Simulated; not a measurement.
# C₂H₅NSi: a spread of methods and bases, part 2 of 2

Gaussian basis; the settings change from run to run.

## Step 8: r2SCAN0/def2-TZVPP

This run has multiplicity 3, high accuracy.

The input, in.yaml:

```yaml
crystal:
  periodic: [false, false, false]
  atoms:
    - {symbol: C, position_ang: [-0.514648, 0.890238, -0.358949]}
    - {symbol: C, position_ang: [0.773490, 0.906186, 0.050203]}
    - {symbol: Si, position_ang: [0.586057, -0.905423, 0.277417]}
    - {symbol: N, position_ang: [-0.963464, -0.442645, -0.454470]}
    - {symbol: H, position_ang: [-1.168221, 1.718492, -0.631674]}
    - {symbol: H, position_ang: [1.443325, 1.746520, 0.111608]}
    - {symbol: H, position_ang: [1.381098, -1.881693, -0.512568]}
    - {symbol: H, position_ang: [0.455674, -1.420866, 1.666230]}
    - {symbol: H, position_ang: [-1.904912, -0.657009, -0.165095]}
basis:
  gaussian: {orbitals: def2-TZVPP}
magnetization: {spin_polarized: true, initial_magnetization: 2}
hamiltonian: {xc: {name: r2SCAN0}}
accuracy: high
```

Launch:

```
$ dft run in.yaml --threads 2 --pin off --events-out ev --progress --plain --max-ram 4352MiB
```

Standard output:

```text
Functional definition: r2SCAN0
  name "r2SCAN0"
  cite "Bursch, Neugebauer, Ehlert & Grimme, J. Chem. Phys. 156, 134105 (2022) doi:10.1063/5.0086040"
  cite "Furness, Kaplan, Ning, Perdew & Sun, J. Phys. Chem. Lett. 11, 8208 (2020) doi:10.1021/acs.jpclett.0c02405"
  cite "Furness, Kaplan, Ning, Perdew & Sun, J. Phys. Chem. Lett. 11, 9248 (2020) doi:10.1021/acs.jpclett.0c03077"
  parent r2scan
  parameter a = 0.25
  parameter k0 = 0.174
  parameter k1 = 0.065
  parameter a1 = 4.9479
  exchange = (1 - a)*r2scan_x(k0 = k0, k1 = k1, a1 = a1) + a*exact_x
  correlation = r2scan_c
3582 factors; integrals over basis functions are off by at most 3.7e-9 eV
mean field evaluation 1: about -11509.5181 eV, gradient 4.0e1 eV
mean field evaluation 2: about -11498.4061 eV, gradient 5.7e1 eV
mean field evaluation 4: about -11516.7035 eV, gradient 5.6e0 eV
mean field evaluation 8: about -11516.9140 eV, gradient 8.9e-1 eV
mean field evaluation 16: about -11516.9212 eV, gradient 1.5e-3 eV
mean field evaluation 32: about -11516.9212 eV, gradient 4.8e-8 eV
mean field -11516.92115955 eV, -423.2390461637 hartree, gradient 2.9e-8 eV, S^2 2.015397; 0 other end points of the search recorded, 0 dependent functions left out
reference -11516.92116191 eV, -423.2390462507 hartree; 20, 18 occupied and 185, 187 virtual orbitals, 3582 factors
Total energy: -11516.92116191 eV, -423.2390462507 hartree
```

It took 69 s on 2 threads of Arm Neoverse N1, shared host; peak memory 1.4 GiB.

⟨S²⟩ 2.015.

## Step 9: BHLYP/def2-TZVPP

Set apart from the defaults: the search for lower states set to full.

Changes to in.yaml since step 8:

```diff
@@ -14,4 +14,4 @@
   gaussian: {orbitals: def2-TZVPP}
-magnetization: {spin_polarized: true, initial_magnetization: 2}
-hamiltonian: {xc: {name: r2SCAN0}}
-accuracy: high
+hamiltonian: {xc: {name: BHLYP}}
+scf: {lower_state_search: full}
+output: {forces: true}
```

The command is unchanged.

Standard output:

```text
Functional definition: BHLYP
  name "BHLYP"
  cite "Becke, J. Chem. Phys. 98, 1372 (1993) doi:10.1063/1.464304"
  cite "Becke, Phys. Rev. A 38, 3098 (1988) doi:10.1103/PhysRevA.38.3098"
  cite "Lee, Yang & Parr, Phys. Rev. B 37, 785 (1988) doi:10.1103/PhysRevB.37.785"
  parameter a = 0.5
  exchange = (1 - a)*b88_x + a*exact_x
  correlation = lyp_c
1216 factors; their error is unknown
mean field evaluation 1: about -11515.1907 eV, gradient 5.4e1 eV
mean field evaluation 2: about -11514.6215 eV, gradient 5.5e1 eV
mean field evaluation 4: about -11521.4491 eV, gradient 3.4e0 eV
mean field evaluation 8: about -11521.5462 eV, gradient 7.5e-2 eV
mean field evaluation 16: about -11521.5462 eV, gradient 1.9e-5 eV
mean field -11521.54616531 eV, -423.4090119905 hartree, gradient 1.9e-5 eV, S^2 0.000000; 0 other end points of the search recorded, 0 dependent functions left out
the calculation of the forces begins
reference -11521.54633198 eV, -423.4090181158 hartree; 19, 19 occupied and 186, 186 virtual orbitals, 1216 factors
Total energy: -11521.54633198 eV, -423.4090181158 hartree
Atom 0 at    -0.514648     0.890238    -0.358949 Å, force     0.245254     0.292369     0.008369 eV/Å
Atom 1 at     0.773490     0.906186     0.050203 Å, force    -0.411609     0.048874    -0.152039 eV/Å
Atom 2 at     0.586057    -0.905423     0.277417 Å, force    -0.058998    -0.174346    -0.003761 eV/Å
Atom 3 at    -0.963464    -0.442645    -0.454470 Å, force    -0.071691    -0.011846     0.283378 eV/Å
Atom 4 at    -1.168221     1.718492    -0.631674 Å, force     0.238168    -0.278357     0.090333 eV/Å
Atom 5 at     1.443325     1.746520     0.111608 Å, force    -0.242185    -0.250996    -0.010062 eV/Å
Atom 6 at     1.381098    -1.881693    -0.512568 Å, force    -0.137214     0.185233     0.156253 eV/Å
Atom 7 at     0.455674    -1.420866     1.666230 Å, force     0.042147     0.084597    -0.255418 eV/Å
Atom 8 at    -1.904912    -0.657009    -0.165095 Å, force     0.396128     0.104472    -0.117053 eV/Å
Dipole moment:    -0.187983     0.044638     0.117944 e Å
```

Wall time 8 s (2 threads of Arm Neoverse N1, shared host); peak memory 0.46 GiB.

Largest force 0.442 eV/Å, dipole 1.09 D.

## Step 10: SVWN5/cc-pVTZ-DK

This run has unrestricted orbitals, atoms shaken by 0.15 Å.

The input, in.yaml:

```yaml
crystal:
  periodic: [false, false, false]
  atoms:
    - {symbol: C, position_ang: [-0.486261, 0.941900, -0.298313]}
    - {symbol: C, position_ang: [0.663862, 0.901642, -0.025065]}
    - {symbol: Si, position_ang: [0.302182, -1.142614, 0.336315]}
    - {symbol: N, position_ang: [-0.892736, -0.530255, -0.423719]}
    - {symbol: H, position_ang: [-1.172396, 1.860091, -0.523523]}
    - {symbol: H, position_ang: [1.742238, 1.550566, 0.200116]}
    - {symbol: H, position_ang: [1.126681, -1.657847, -0.302799]}
    - {symbol: H, position_ang: [0.410406, -1.122937, 1.675495]}
    - {symbol: H, position_ang: [-2.046961, -0.539046, -0.260256]}
basis:
  gaussian: {orbitals: cc-pVTZ-DK}
magnetization: {spin_polarized: true, initial_magnetization: 0}
hamiltonian: {xc: {name: SVWN5}}
```

The command is unchanged.

Standard output:

```text
Functional definition: SVWN5
  name "SVWN5"
  cite "Dirac, Proc. Camb. Phil. Soc. 26, 376 (1930) doi:10.1017/S0305004100016108"
  cite "Slater, Phys. Rev. 81, 385 (1951) doi:10.1103/PhysRev.81.385"
  cite "Vosko, Wilk & Nusair, Can. J. Phys. 58, 1200 (1980) doi:10.1139/p80-159"
  exchange = slater_x
  correlation = vwn5_c
1077 factors; their error is unknown
mean field evaluation 1: about -11453.9051 eV, gradient 6.4e1 eV
mean field evaluation 2: about -11366.2029 eV, gradient 1.3e2 eV
mean field evaluation 4: about -11471.7707 eV, gradient 8.9e0 eV
mean field evaluation 8: about -11472.2984 eV, gradient 2.4e-1 eV
mean field evaluation 16: about -11472.2573 eV, gradient 5.2e-4 eV
mean field -11472.25731804 eV, -421.5976802625 hartree, gradient 6.5e-6 eV, S^2 0.000000; 0 other end points of the search recorded, 0 dependent functions left out
reference -11472.25735777 eV, -421.5976817228 hartree; 19, 19 occupied and 175, 175 virtual orbitals, 1077 factors
Total energy: -11472.25735777 eV, -421.5976817228 hartree
Relativity: scalar
```

Wall time 3.7 s (2 threads of Arm Neoverse N1, shared host).

⟨S²⟩ 0.000.

## Step 11: The runs in one table

```tsv
level	charge	multiplicity	geometry	functions	energy (eV)	time
B2GP-PLYP/def2-TZVP	0	1	scaled	160	-11513.177	18 s
B2PLYP/def2-TZVPP	0	1	relaxed	205	-11517.378	15 s
HSE06/aug-pcseg-2	0	3	scaled, point charge	303	-11512.152	4.2 min
CAM-B3LYP/cc-pVTZ	1	2	relaxed	194	-11513.403	16 s
rPW86-PBE/cc-pVTZ-DK	-1	2	shaken	194	-11556.062	40 s
BHLYP/def2-TZVP	1	2	relaxed	160	-11513.401	36 s
r2SCAN0/def2-TZVPP	0	3	relaxed	205	-11516.921	69 s
BHLYP/def2-TZVPP	0	1	relaxed	205	-11521.546	8 s
SVWN5/cc-pVTZ-DK	0	1	shaken	194	-11472.257	3.7 s
```

## Step 12: Results

This closing draws on all 2 parts.

| quantity | value |
| --- | --- |
| runs | 9 |
| quickest | SVWN5/cc-pVTZ-DK, 3.7 s |
| slowest | HSE06/aug-pcseg-2, 4.2 min |
| spread of total energies, same state and geometry | 4.2 eV |
| dipole, same state and geometry | 1.07 to 1.09 D |

Run time spans a factor of 69, from SVWN5/cc-pVTZ-DK to HSE06/aug-pcseg-2. The jobs differ in tasks and options as well as level. The totals spread over 4 eV; they can't be compared across methods or bases. At the PBE0-D4/def2-TZVP geometry and in the same state, runs without warnings or point charges leave forces up to 0.61 eV/Å (B2PLYP/def2-TZVPP), against 7.0 eV/Å where the atoms were moved.
